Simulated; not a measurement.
# Ti: response to strain

Aim: deform Ti (equal xx and yy strain of -1 %) and compute stress, forces and field gradients with LAPW, PAW and all-electron datasets made for the crystal.

Computed with an electronic-structure code (DFT LDA, scalar-relativistic, unless a step's input says otherwise).

### Step 1. The starting structure

Symmetry: Fm-3m, No. 225, cubic system. The conventional cell has a = 4.060 Å, b = 4.060 Å, c = 4.060 Å, α = 90.00°, β = 90.00°, γ = 90.00°. Around Ti (site symmetry m-3m) lie 12 Ti at 2.87 Å.

Structure file:

```
CELL_PARAMETERS angstrom
0.00000 2.03000 2.03000
2.03000 0.00000 2.03000
2.03000 2.03000 0.00000
ATOMIC_POSITIONS crystal
Ti 0.00000 0.00000 0.00000
```

### Step 2. The deformed structure

Space group Fm-3m before, I4/mmm after.

### Step 3. LAPW, all electrons

Input file input.yaml:

```yaml
crystal:
  lattice:
    - [0.0, 2.0097, 2.03]
    - [2.0097, 0.0, 2.03]
    - [2.0097, 2.0097, 0.0]
  atoms:
    - { symbol: Ti, position: [0.0, 0.0, 0.0] }
kpoints:
  mp_grid: { grid: [14, 14, 14] }
  band_path:
    path:
      - [0.0, 0.0, 0.0]
      - [0.0, 0.5, 0.5]
      - [0.25, 0.75, 0.5]
      - [0.0, 0.5, 0.0]
      - [0.0, 0.0, 0.0]
      - [0.5, 0.5, 0.0]
      - [0.3725125, 0.6274875, 0.0]
      - [-0.3725125, 0.3725125, 0.0]
      - [0.0, 0.0, 0.0]
    npoints: 5
scf:
  occupations: { method: fermi_dirac, width: 0.05 }
hamiltonian:
  xc: lda
  pseudopotentials: { kind: all_electron, lapw: { basis_error: 0.00025 } }
output:
  forces: true
  stress: true
  eigenvalues: true
```

The run is started by

```
dft run input.yaml --threads 1 --pin off --max-ram 3072MiB --backend cpu --events-out ev --progress --plain --runs-dir out
```

Standard output (excerpt; [...] marks lines left out):

```text
LAPW: plane waves up to 8.330 Å⁻¹, error target 2.5e-4 eV per atom; small_component_spin mean_spin; Ti in spheres of 1.421 Å, 12 of its electrons in bands, Dirac shells []
[...]
Pseudopotentials: kind: all_electron
Pseudopotential: Ti, LAPW, valence charge 12, Koelling and Harmon's equation, gaussian nucleus
Functional definition: SPW92
[...]
Crystal: 1 atoms, lattice volume = 16.398 Å³
Basis set: ecut = 264.35162384117433 eV, 169 PW (Γ), exchange–correlation at level 2
Bands: 10, of which v1, the nominal top of the filled ones, is band 6 counted from 1 (5 counted from 0)
Symmetry: 16 space group operations
Space group: I4/mmm (ITA 139), of the structure as read, at distance tolerance 2.5e-5 Å
k-points: 244 of 2744
[...]
SCF iter   1: F=—  HF=-23184.166010 eV  |F-HF|=—  |Δ(HF+E_count)|=         —  Δρ=2.02e-2  dr2=4.05e-2  ethr=3.32e-4  ⟨swp⟩=2.9  Hψ=18323  notcnv=0
[...]
the basis was enlarged: its passes take 243.8 KiB over the memory plan, 1 of 1 planned eigensolver slots
[...]
SCF iter   6: F=-23184.016152 eV  HF=-23184.016152 eV  |F-HF|=2.21e-9  |Δ(HF+E_count)|=   2.05e-7  Δρ=2.68e-6  dr2=8.06e-10  ethr=6.44e-10  ⟨swp⟩=2.4  Hψ=7313  notcnv=0
[...]
NSCF: frozen V_eff on 41 k-points
SCF converged after 6 iterations
Free energy (F): -23184.016152 eV
[...]
E sigma→0 (E₀):  -23184.008911 eV
Entropy (-TS):   -0.014483 eV (-14.483 meV/atom)
Fermi energy:    14.316728 eV
[...]
--- Forces (eV/Å), atoms counted from 1 ---
  atom   1  Ti     0.00000000    -0.00000000     0.00000000
[...]
--- Stress (GPa, compression-positive) ---
       -2.608745      -0.000000      -0.000000
       -0.000000      -2.608745       0.000000
       -0.000000       0.000000      -2.860774
  P = ⅓ Tr σ = -2.6928 GPa (-26.928 kbar)
--- Band table (eV; the first three rows and the last of 244) ---
  k-point 0: bands = ["-41.6734", "-17.7700", "-17.7681", "-17.7681", "8.1945", "15.1482", "15.2345", "15.2345", "16.9004", "17.0008"]
[...]
```

Run time: 11 s. Hardware: 1 thread of Arm Neoverse V2, shared host; peak memory 0.36 GiB.

Result: pressure -2.69 GPa; no gap.

### Step 4. PAW with frozen cores

Input file input.yaml:

```yaml
crystal:
  lattice:
    - [0.0, 2.0097, 2.03]
    - [2.0097, 0.0, 2.03]
    - [2.0097, 2.0097, 0.0]
  atoms:
    - { symbol: Ti, position: [0.0, 0.0, 0.0] }
kpoints:
  mp_grid: { grid: [14, 14, 14] }
scf:
  occupations: { method: fermi_dirac, width: 0.05 }
hamiltonian:
  xc: lda
  pseudopotentials: { kind: paw }
output:
  forces: true
  stress: true
  eigenvalues: true
  efg: { contact_densities: true }
```

The run is started by

```
dft run input.yaml --threads 1 --pin off --max-ram 3072MiB --backend cpu --events-out ev --progress --plain --runs-dir out
```

Standard output (excerpt; [...] marks lines left out):

```text
[...]
Pseudopotentials: kind: paw
Pseudopotential: Ti, paw, valence charge 12, recommended cutoff 420 eV (normal)
[... 1 set-up line as earlier in the session ...]
[...]
Crystal: 1 atoms, lattice volume = 16.398 Å³
Basis set: ecut = 420 eV, 331 PW (Γ)
Bands: 10, of which v1, the nominal top of the filled ones, is band 6 counted from 1 (5 counted from 0)
[... 2 set-up lines as earlier in the session ...]
k-points: 244 of 2744
[...]
SCF iter   1: F=—  HF=-2450.253049 eV  |F-HF|=—  |Δ(HF+E_count)|=         —  Δρ=6.12e-3  dr2=2.11e-3  ethr=1.77e-3  ⟨swp⟩=4.5  Hψ=13072  notcnv=0
[...]
SCF iter   6: F=-2450.252775 eV  HF=-2450.252775 eV  |F-HF|=4.09e-12  |Δ(HF+E_count)|=   1.62e-9  Δρ=4.23e-7  dr2=6.74e-12  ethr=4.35e-11  ⟨swp⟩=2.0  Hψ=7335  notcnv=0
[...]
SCF converged after 6 iterations
Free energy (F): -2450.252775 eV
[...]
E sigma→0 (E₀):  -2450.245530 eV
Entropy (-TS):   -0.014491 eV (-14.491 meV/atom)
Fermi energy:    13.873643 eV
[...]
--- Forces (eV/Å), atoms counted from 1 ---
  atom   1  Ti     0.00000000    -0.00000000     0.00000000
[...]
--- Stress (GPa, compression-positive) ---
       -2.619019      -0.000000      -0.000000
       -0.000000      -2.619019       0.000000
       -0.000000       0.000000      -2.870956
  P = ⅓ Tr σ = -2.7030 GPa (-27.030 kbar)
--- PAW observables at the nuclei: V_zz in 10²¹ V/m², potentials from the cell's mean, atoms counted from 1 ---
  atom   1  Ti V_zz =    -0.132343   η = 0.0000   by run symmetry: allowed
            electrostatic potential = -2532.181903 V   contact ρ = 56426.633078 e/Å³
--- Band table (eV; the first three rows and the last of 244) ---
  k-point 0: bands = ["-42.1273", "-18.2208", "-18.2190", "-18.2190", "7.7511", "14.7045", "14.7907", "14.7907", "16.4554", "16.5558"]
[...]
```

It took 2.4 s on 1 thread of Arm Neoverse V2, shared host; peak memory 0.34 GiB.

Result: pressure -2.70 GPa; no gap; Vzz Ti -0.13 (η = 0.00) (10²¹ V/m²).

### Step 5. Datasets made for this crystal

Changes to input.yaml since step 4:

```diff
@@ -13,3 +13,3 @@
   xc: lda
-  pseudopotentials: { kind: paw }
+  pseudopotentials: { kind: all_electron, datasets: crystal }
 output:
```

The run is started by

```
dft run input.yaml --threads 1 --pin off --max-ram 3072MiB --backend cpu --events-out ev --progress --plain --runs-dir out
```

Standard output (excerpt; [...] marks lines left out):

```text
[...]
band count auto-derived: 7 (N_el = 4.0; filled up to band 2; 6 by the electrons, moments and atoms)
[...]
[... 1 set-up line as earlier in the session ...]
Pseudopotential: Ti, paw, valence charge 12, recommended cutoff 280 eV (normal), Koelling and Harmon's equation, gaussian nucleus
[... 1 set-up line as earlier in the session ...]
[...]
Crystal: 1 atoms, lattice volume = 16.398 Å³
Basis set: ecut = 280 eV, 169 PW (Γ)
Bands: 7, of which v1, the nominal top of the filled ones, is band 2 counted from 1 (1 counted from 0)
[... 2 set-up lines as earlier in the session ...]
k-points: 244 of 2744
[...]
SCF iter   1: F=—  HF=-23184.252967 eV  |F-HF|=—  |Δ(HF+E_count)|=         —  Δρ=5.88e-2  dr2=5.69e-1  ethr=1.42e-2  ⟨swp⟩=2.1  Hψ=10642  notcnv=0
[...]
Fermi energy:    14.316687 eV
[...]
  The terms above E_closure are by the made datasets' own strengths, without shells solved beside the bands.
--- Forces (eV/Å), atoms counted from 1 ---
  atom   1  Ti     0.00000000    -0.00000000     0.00000000
[...]
--- Stress (GPa, compression-positive) ---
       -2.606850      -0.000000       0.000000
       -0.000000      -2.606850       0.000000
        0.000000       0.000000      -2.858982
  P = ⅓ Tr σ = -2.6909 GPa (-26.909 kbar)
  It holds what live shells' own plane waves past their cutoff add
--- PAW observables at the nuclei: V_zz in 10²¹ V/m², potentials from the cell's mean, atoms counted from 1 ---
  atom   1  Ti V_zz =    -0.127779   η = 0.0000   by run symmetry: allowed
            electrostatic potential = -2529.135616 V   contact ρ = 56473.142574 e/Å³
--- Band table (eV; the first three rows and the last of 244) ---
  k-point 0: bands = ["8.1945", "15.1482", "15.2344", "15.2344", "16.9003"]
[...]
```

Run time: 4.6 s. Hardware: 1 thread of Arm Neoverse V2, shared host; peak memory 0.36 GiB.

Read from it: pressure -2.69 GPa; no gap; Vzz Ti -0.13 (η = 0.00) (10²¹ V/m²).

### Step 6. Side by side

Stress (GPa, compression positive):

```tsv
method	xx	yy	zz	yz	xz	xy
LAPW	-2.61	-2.61	-2.86	0.00	0.00	0.00
PAW	-2.62	-2.62	-2.87	0.00	0.00	0.00
crystal datasets	-2.61	-2.61	-2.86	0.00	0.00	0.00
```

| method | pressure (GPa) | Vzz Ti (10²¹ V/m²) | SCF cycles, all passes |
| --- | --- | --- | --- |
| LAPW | -2.69 | – | 6 |
| PAW | -2.70 | -0.13 | 6 |
| crystal datasets | -2.69 | -0.13 | 7 |

### Step 7. Outcome

```
                                 quantity                                              value
                                 pressure  LAPW -2.69, PAW -2.70, crystal datasets -2.69 GPa
largest shear or deviatoric stress (LAPW)                                           0.17 GPa
```

The largest part of the stress beyond the pressure is 0.17 GPa in size, in the zz component. No run of the undeformed cell stands beside it, so the pressure holds what the given cell had before the change. PAW: stress within 0.01 GPa of LAPW. Crystal datasets: stress within 0.01 GPa of LAPW.
